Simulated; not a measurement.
**Ta (Im-3m): band structure, by script**

A script is to give a band structure; the system is Ta (Im-3m).

Computed with an electronic-structure code, driven from Python. Level of theory: DFT PBE, plane waves, PAW.

## (1) Starting point

It takes space group Im-3m (No. 229, cubic). Conventional cell: a = 3.303 Å, b = 3.303 Å, c = 3.303 Å, α = 90.00°, β = 90.00°, γ = 90.00°. Around Ta (site symmetry m-3m) lie 8 Ta at 2.86 Å.

The script holds or builds the structure itself.

## (2) The script

File bands_ta.py:

```python
import dft
import matplotlib.pyplot as plt
import numpy as np

lattice = dft.Lattice.of(
    (-1.65128, 1.65128, 1.65128),
    (1.65128, -1.65128, 1.65128),
    (1.65128, 1.65128, -1.65128),
)
sites = [
    ("Ta", (0.0, 0.0, 0.0)),
]
system = dft.Crystal(lattice=lattice)
for symbol, position in sites:
    system = system.atom(symbol, position)

path = [
    ("G", (0.0, 0.0, 0.0)),
    ("H", (0.5, -0.5, 0.5)),
    ("N", (0.0, 0.0, 0.5)),
    ("G", (0.0, 0.0, 0.0)),
    ("P", (0.25, 0.25, 0.25)),
]
base = (
    system.calculation()
    .functional(dft.Functional.PBE)
    .kpoints(11, center="gamma")
    .occupations("cold", width=0.05)
    .band_structure([point for _, point in path], intervals=10)
    .scf(extra_bands=6)
)
out = base.run()
summary = out.report

print("%-22s %14.5f eV" % ("F = E - TS", summary["free_energy_ev"]))
print("%-22s %14.5f eV" % ("E", summary["internal_energy_ev"]))
print("%-22s %14.5f eV" % ("Harris-Foulkes", summary["harris_foulkes_ev"]))
print("%-22s %14.5f eV" % ("Fermi level", summary["fermi_energy_ev"]))

bands = out.band_structure()
fermi = bands.fermi_energy_ev
print(f"zero of the bands: {fermi:.3f} eV, the Fermi level found on the SCF mesh")
reciprocal = 2 * np.pi * np.linalg.inv(out.lattice.cell_ang).T
steps = np.linalg.norm(np.diff(bands.kpoints_frac @ reciprocal, axis=0), axis=1)
distance = np.concatenate([[0], np.cumsum(steps)])
fig, ax = plt.subplots(figsize=(5, 4))
for channel, colour in zip(bands.channels, ("C0", "C3")):
    ax.plot(distance, channel.eigenvalues_ev - fermi, colour, lw=1)
ax.set_xticks(distance[::10], [label for label, _ in path])
ax.set(ylim=(-4, 4), ylabel="E - E_F (eV)", xlim=(0, distance[-1]))
ax.grid(axis="x")
fig.savefig("bands.png", dpi=100)
first = bands.channels[0].eigenvalues_ev - fermi
near = np.argsort(np.abs(first.mean(axis=0)))[:4]
for band in sorted(near):
    print(f"band {band + 1}: {first[:, band].min():.3f} to {first[:, band].max():.3f} eV")
```

## (3) The calls as engine input

The package turns the script's settings into the engine's input:

```yaml
crystal:
  lattice:
    - [-1.65128, 1.65128, 1.65128]
    - [1.65128, -1.65128, 1.65128]
    - [1.65128, 1.65128, -1.65128]
  atoms:
    - { symbol: Ta, position: [0.0, 0.0, 0.0] }
kpoints:
  mp_grid:
    grid: [11, 11, 11]
    shift: [0.0, 0.0, 0.0]
  band_path:
    path:
      - [0.0, 0.0, 0.0]
      - [0.5, -0.5, 0.5]
      - [0.0, 0.0, 0.5]
      - [0.0, 0.0, 0.0]
      - [0.25, 0.25, 0.25]
    npoints: 10
hamiltonian:
  xc: pbe
scf:
  n_extra_bands: 6
  occupations:
    method: cold
    width: 0.05
```

## (4) Launch

On the command line:

```console
$ python bands_ta.py
```

Standard output:

```text
DeckWarning: basis.ecutwfc = 420 eV, auto-derived from the records' recommended cutoffs: set by Ta (normal level)
F = E - TS                -9932.25321 eV
E                         -9932.25355 eV
Harris-Foulkes            -9932.25321 eV
Fermi level                  18.61654 eV
zero of the bands: 18.617 eV, the Fermi level found on the SCF mesh
band 5: -7.873 to -1.201 eV
band 6: -3.777 to 0.767 eV
band 7: -1.492 to 6.876 eV
band 8: 0.767 to 6.876 eV
```

(Warnings from the package without file and line.)

Wall time 2.3 s (1 thread of Arm Neoverse V1, shared host); peak memory 0.35 GiB.

Lines on the test bed's own set-up are left out of the output.

## (5) What the engine kept of the run

The report of the run holds:

| item | value |
| --- | --- |
| SCF cycles in all | 4 |
| k-points solved | 56 |
| plane waves | 369 |
| bands | 13 |
| valence electrons | 13 |
| free energy (eV) | -9932.25321 |
| Fermi level (eV) | 18.617 |

## (6) Band structure

The run's results hold a band table, bands.tsv.

bands.tsv at the labelled points (eV, zero at the Fermi level; the bands nearest the Fermi level):

```tsv
point	band 3	band 4	band 5	band 6	band 7	band 8	band 9	band 10
Γ	-32.99	-32.99	-7.87	0.77	0.77	0.77	4.04	4.04
H	-33.81	-33.81	-3.78	-3.78	6.88	6.88	6.88	8.64
N	-33.36	-32.99	-4.35	-1.51	1.61	3.93	4.96	7.84
Γ	-32.99	-32.99	-7.87	0.77	0.77	0.77	4.04	4.04
P	-33.58	-33.58	-1.20	-1.20	-1.20	5.13	5.13	7.12
```

## (7) Results

| quantity | value |
| --- | --- |
| free energy | -9932.2532 eV |
| bands on the path | cross the Fermi level |

**Reading.** The path shows bands through the Fermi level: a metal at this level of theory. Notes:
- The negative TS is no error: cold and Methfessel-Paxton smearing have a generalised entropy.
- For a metal this k-point mesh is coarse: on a finer one energies can move by several to tens of meV an atom and pressures by half a GPa or more, differences at one mesh by less.
- Only differences from the Fermi energy are physical; the zero of the scale is a convention.
- Gaps and levels are Kohn-Sham values on a finite set of k-points, without spin-orbit coupling.
